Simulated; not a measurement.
# CHClGe (singlet): the correlation ladder at distance Ge2–Cl3 = 4.031 Å, cc-pVDZ, part 2 of 2

Gaussian basis; cc-pVDZ, core rule «outside noble gas», up to 20 orbitals frozen.

## (7) CCSDT(Q) on RHF

in.yaml reads:

```yaml
crystal:
  periodic: [false, false, false]
  atoms:
    - {symbol: C, position_ang: [0.000000, -0.658969, 2.370410]}
    - {symbol: Ge, position_ang: [0.000000, 0.391930, 0.988743]}
    - {symbol: Cl, position_ang: [0.000000, -0.565888, -2.926809]}
    - {symbol: H, position_ang: [0.000000, -0.488809, 3.444226]}
basis:
  gaussian: {orbitals: cc-pVDZ}
magnetization: {spin_polarized: false}
correlation: {method: ccsdt_q, electrons: outside_noble_gas}
```

Run with:

```
dft run in.yaml --threads 1 --pin off --events-out ev --progress --plain --max-ram 2393MiB
```

Standard output, cut to the lines that bear on the results:

```text
Functional definition: HF
  name "HF"
  cite "Fock, Z. Phys. 61, 126 (1930) doi:10.1007/BF01340294"
  parent pbe
[...]
1210 factors; integrals over basis functions are off by at most 2.1e-7 eV
[...]
mean field -70015.52263982 eV, -2573.0229987876 hartree, gradient 2.4e-6 eV, S^2 0.000000; 11 other end points of the search recorded, 0 dependent functions left out; unrestricted orbitals would lower it
[...]
determinant -70015.52263982 eV, -2573.0229987876 hartree, with singles and doubles -70025.94290772 eV, -2573.4059365700 hartree
determinant -70014.99695387 eV, -2573.0036801851 hartree, with singles and doubles -70024.33620318 eV, -2573.3468912669 hartree
determinant -70014.82908295 eV, -2572.9975110426 hartree, with singles and doubles -70023.51275707 eV, -2573.3166301806 hartree
determinant -70014.82406902 eV, -2572.9973267844 hartree, with singles and doubles -70023.79943187 eV, -2573.3271652854 hartree
unrestricted determinant -70018.77012901 eV, -2573.1423418140 hartree, S^2 1.5554
20 core orbitals not correlated: weight in the atoms' cores, before any rotation towards them, 0.999 or more for the frozen orbitals, at most 0.001 for the correlated occupied ones
reference -70015.52263982 eV, -2573.0229987876 hartree; 8, 8 occupied and 36, 36 virtual orbitals, 1210 factors
second order -9.28286523 eV of doubles, -0.00000000 eV of singles
cycle   1  -9.49762382 eV  change   -8.9e-1 eV  update   2.8e-1
[...]
cycle 100  -12.39417557 eV  change    7.3e-8 eV  update   3.0e-7
perturbative correction -0.77081298 eV, -0.0283268545 hartree
WARN: these amplitudes may be one of several solutions (largest doubles amplitude 1.20, level shift 7.25 eV)
Total energy: -70028.68762837 eV, -2573.5068031932 hartree
```

Wall time 1.9 min (1 thread of Intel Xeon Platinum 8488C, shared host); peak memory 0.61 GiB.

From the report: correlation -13.1650 eV; T1 0.189; largest double amplitude 1.20. The report flags that the cluster equations may have other roots.

## (8) CASSCF and MRCISD+Q, 2 electrons in 2 orbitals

in.yaml: that of step 7 with these lines changed.

```diff
@@ -9,3 +9,2 @@
   gaussian: {orbitals: cc-pVDZ}
-magnetization: {spin_polarized: false}
-correlation: {method: ccsdt_q, electrons: outside_noble_gas}
+correlation: {method: fic_mrcisd_q, electrons: outside_noble_gas, active_space: {window: {electrons: 2, orbitals: 2}}}
```

Same command.

Standard output, cut to the lines that bear on the results:

```text
Functional definition: HF
  name "HF"
  cite "Fock, Z. Phys. 61, 126 (1930) doi:10.1007/BF01340294"
  parent pbe
[...]
702 factors; integrals over basis functions are off by at most 7.0e-4 eV
[...]
mean field -70015.52251128 eV, -2573.0229940638 hartree, gradient 4.8e-6 eV, S^2 0.000000; 11 other end points of the search recorded, 0 dependent functions left out; unrestricted orbitals would lower it
reference -70015.52251128 eV, -2573.0229940638 hartree; 28, 28 occupied and 36, 36 virtual orbitals, 702 factors
state -70018.21331525 eV, -2573.1218792858 hartree
contracted CI cycle   1: correlation 0.00000000 eV, 0.0000000000 hartree, residual 2.37e1 eV
contracted CI cycle   2: correlation -8.04225692 eV, -0.2955474906 hartree, residual 3.36e0 eV
contracted CI cycle   3: correlation -8.25457377 eV, -0.3033499907 hartree, residual 9.03e-1 eV
[...]
contracted CI cycle   2: correlation -8.06793109 eV, -0.2964909988 hartree, residual 3.24e0 eV
contracted CI cycle   3: correlation -8.26111319 eV, -0.3035903103 hartree, residual 7.76e-1 eV
contracted CI cycle   4: correlation -8.27312794 eV, -0.3040318439 hartree, residual 1.83e-1 eV
contracted CI cycle   5: correlation -8.27394845 eV, -0.3040619974 hartree, residual 6.31e-2 eV
contracted CI cycle   6: correlation -8.27403937 eV, -0.3040653386 hartree, residual 1.97e-2 eV
contracted CI cycle   7: correlation -8.27404758 eV, -0.3040656401 hartree, residual 6.40e-3 eV
contracted CI cycle   8: correlation -8.27404851 eV, -0.3040656744 hartree, residual 2.20e-3 eV
contracted CI cycle   9: correlation -8.27404862 eV, -0.3040656786 hartree, residual 7.28e-4 eV
state -70018.15446360 eV, -2573.1197165277 hartree; corrected -70027.63014670 eV, -2573.4679414588 hartree
state -70018.21331525 eV, -2573.1218792858 hartree; corrected -70027.72002045 eV, -2573.4712442580 hartree
Total energy: -70027.72002045 eV, -2573.4712442580 hartree
```

It took 22 s on 1 thread of Intel Xeon Platinum 8488C, shared host.

From the report: 4 determinants; active occupations 1.08, 0.92.

## (9) CASSCF and NEVPT2, 2 electrons in 2 orbitals

in.yaml: that of step 8 with these lines changed.

```diff
@@ -9,2 +9,2 @@
   gaussian: {orbitals: cc-pVDZ}
-correlation: {method: fic_mrcisd_q, electrons: outside_noble_gas, active_space: {window: {electrons: 2, orbitals: 2}}}
+correlation: {method: sc_nevpt2, electrons: outside_noble_gas, active_space: {window: {electrons: 2, orbitals: 2}}}
```

Same command.

Standard output, cut to the lines that bear on the results:

```text
Functional definition: HF
  name "HF"
  cite "Fock, Z. Phys. 61, 126 (1930) doi:10.1007/BF01340294"
  parent pbe
[...]
702 factors; integrals over basis functions are off by at most 7.0e-4 eV
[...]
mean field -70015.52251128 eV, -2573.0229940638 hartree, gradient 4.8e-6 eV, S^2 0.000000; 11 other end points of the search recorded, 0 dependent functions left out; unrestricted orbitals would lower it
reference -70015.52251128 eV, -2573.0229940638 hartree; 28, 28 occupied and 36, 36 virtual orbitals, 702 factors
state -70018.21331525 eV, -2573.1218792858 hartree
state -70018.21331525 eV, -2573.1218792858 hartree; corrected -70026.44399536 eV, -2573.4243512011 hartree
state -70018.15446360 eV, -2573.1197165277 hartree
state -70018.15446360 eV, -2573.1197165277 hartree; corrected -70026.38577905 eV, -2573.4222117909 hartree
state -70018.21331525 eV, -2573.1218792858 hartree; corrected -70026.44399536 eV, -2573.4243512011 hartree
Total energy: -70026.44399536 eV, -2573.4243512011 hartree
```

Run time: 22 s. Hardware: 1 thread of Intel Xeon Platinum 8488C, shared host.

From the report: 4 determinants; active occupations 1.08, 0.92.

## (10) CASSCF and MRCISD+Q, 8 electrons in 8 orbitals

in.yaml: that of step 9 with these lines changed.

```diff
@@ -9,2 +9,2 @@
   gaussian: {orbitals: cc-pVDZ}
-correlation: {method: sc_nevpt2, electrons: outside_noble_gas, active_space: {window: {electrons: 2, orbitals: 2}}}
+correlation: {method: fic_mrcisd_q, electrons: outside_noble_gas, active_space: {window: {electrons: 8, orbitals: 8}}}
```

Launched as before.

Standard output, cut to the lines that bear on the results:

```text
Functional definition: HF
  name "HF"
  cite "Fock, Z. Phys. 61, 126 (1930) doi:10.1007/BF01340294"
  parent pbe
[...]
702 factors; integrals over basis functions are off by at most 7.0e-4 eV
[...]
mean field -70015.52251128 eV, -2573.0229940638 hartree, gradient 4.8e-6 eV, S^2 0.000000; 11 other end points of the search recorded, 0 dependent functions left out; unrestricted orbitals would lower it
reference -70015.52251128 eV, -2573.0229940638 hartree; 28, 28 occupied and 36, 36 virtual orbitals, 702 factors
state -70020.47067594 eV, -2573.2048357612 hartree
contracted CI cycle   1: correlation 0.00000000 eV, 0.0000000000 hartree, residual 2.19e1 eV
contracted CI cycle   2: correlation -6.65737142 eV, -0.2446538871 hartree, residual 3.14e0 eV
contracted CI cycle   3: correlation -6.80901067 eV, -0.2502265268 hartree, residual 7.20e-1 eV
contracted CI cycle   4: correlation -6.81682983 eV, -0.2505138756 hartree, residual 1.69e-1 eV
contracted CI cycle   5: correlation -6.81727409 eV, -0.2505302019 hartree, residual 5.13e-2 eV
contracted CI cycle   6: correlation -6.81731818 eV, -0.2505318221 hartree, residual 1.54e-2 eV
contracted CI cycle   7: correlation -6.81732212 eV, -0.2505319671 hartree, residual 4.55e-3 eV
contracted CI cycle   8: correlation -6.81732249 eV, -0.2505319804 hartree, residual 1.45e-3 eV
state -70020.47067594 eV, -2573.2048357612 hartree; corrected -70028.01890918 eV, -2573.4822282161 hartree
Total energy: -70028.01890918 eV, -2573.4822282161 hartree
```

Run time: 29 s. Hardware: 1 thread of Intel Xeon Platinum 8488C, shared host.

From the report: 2,500 determinants; active occupations 1.98, 1.92, 1.90, 1.18, 0.82, 0.10, 0.08, 0.02.

## (11) CASSCF and NEVPT2, 8 electrons in 8 orbitals

in.yaml: that of step 10 with these lines changed.

```diff
@@ -9,2 +9,2 @@
   gaussian: {orbitals: cc-pVDZ}
-correlation: {method: fic_mrcisd_q, electrons: outside_noble_gas, active_space: {window: {electrons: 8, orbitals: 8}}}
+correlation: {method: sc_nevpt2, electrons: outside_noble_gas, active_space: {window: {electrons: 8, orbitals: 8}}}
```

Launched as before.

Standard output, cut to the lines that bear on the results:

```text
Functional definition: HF
  name "HF"
  cite "Fock, Z. Phys. 61, 126 (1930) doi:10.1007/BF01340294"
  parent pbe
[...]
702 factors; integrals over basis functions are off by at most 7.0e-4 eV
[...]
mean field -70015.52251128 eV, -2573.0229940638 hartree, gradient 4.8e-6 eV, S^2 0.000000; 11 other end points of the search recorded, 0 dependent functions left out; unrestricted orbitals would lower it
reference -70015.52251128 eV, -2573.0229940638 hartree; 28, 28 occupied and 36, 36 virtual orbitals, 702 factors
state -70020.47067594 eV, -2573.2048357612 hartree
state -70020.47067594 eV, -2573.2048357612 hartree; corrected -70026.80182303 eV, -2573.4375011254 hartree
Total energy: -70026.80182303 eV, -2573.4375011254 hartree
```

Wall time 27 s (1 thread of Intel Xeon Platinum 8488C, shared host).

From the report: 2,500 determinants; active occupations 1.98, 1.92, 1.90, 1.18, 0.82, 0.10, 0.08, 0.02.

## (12) All levels against the top one

No level here is safe as a reference; RCCSDT(Q) serves as a yardstick only. Rows without a time come out of other runs: HF, MP2 and CCSD of CCSD(T), CCSDT of CCSDT(Q), CASSCF and MRCISD of the multireference runs.

Differences are taken before rounding.

| method | energy from the lowest RHF (kJ/mol) | from RCCSDT(Q) (kJ/mol) | time |
| --- | --- | --- | --- |
| RHF | 0.0 | +1270.2 |  |
| UHF | -313.3 | +956.9 |  |
| RMP2 | -895.7 | +374.6 |  |
| UMP2 | -1008.8 | +261.5 |  |
| RCCSD | -1072.7 | +197.5 |  |
| UCCSD | -1171.2 | +99.0 |  |
| RCCSD(T) | -1367.7 | -97.4 | 29 s |
| UCCSD(T) | -1197.8 | +72.5 | 2.1 min |
| BCCD(T) | -1211.4 | +58.8 | 28 s |
| RCCSDT | -1195.9 | +74.4 |  |
| RCCSDT(Q) | -1270.2 | 0 | 1.9 min |
| CASSCF pair | -259.6 | +1010.6 |  |
| NEVPT2 pair | -1053.8 | +216.5 | 22 s |
| MRCISD pair | -1057.8 | +212.4 |  |
| MRCISD+Q pair | -1176.9 | +93.4 | 22 s |
| CASSCF frontier | -477.4 | +792.8 |  |
| NEVPT2 frontier | -1088.3 | +182.0 | 27 s |
| MRCISD frontier | -1135.2 | +135.0 |  |
| MRCISD+Q frontier | -1205.7 | +64.5 | 29 s |

Among the levels timed on like hardware and quicker than the yardstick, those that no quicker one beats, quickest first: MRCISD+Q pair (22 s, +93.4 kJ/mol); BCCD(T) (28 s, +58.8 kJ/mol).

Not comparable, so not listed: CISD (they don't share determinant, frozen orbitals or solution with the rows shown, or repeat one).

The program flags RCCSD(T), BCCD(T), RCCSDT(Q) as in doubt (see the logs), so the zero of the table is itself unsure.

## (13) Results

The summary covers parts 1 to 2.

| quantity | value |
| --- | --- |
| RCCSDT(Q) below the RHF energy | -13.1651 eV |
| RMP2 from RCCSDT(Q) | +374.6 kJ/mol |
| UMP2 from RCCSDT(Q) | +261.5 kJ/mol |
| RCCSD from RCCSDT(Q) | +197.5 kJ/mol |
| RCCSD(T) from RCCSDT(Q) | -97.4 kJ/mol |
| UCCSD(T) from RCCSDT(Q) | +72.5 kJ/mol |
| NEVPT2 pair from RCCSDT(Q) | +216.5 kJ/mol |
| MRCISD+Q pair from RCCSDT(Q) | +93.4 kJ/mol |
| NEVPT2 frontier from RCCSDT(Q) | +182.0 kJ/mol |
| T1 diagnostic | 0.152 |

RCCSD(T) lands -97.4 kJ/mol from the yardstick (7.7 % of the correlation energy). CCSD(T) misses by -97.4 kJ/mol on the restricted determinant and by +72.5 kJ/mol on the unrestricted one; the two need not hold the same state or core. Warnings: restricted reference is unstable; spin contamination; large T1 diagnostic.
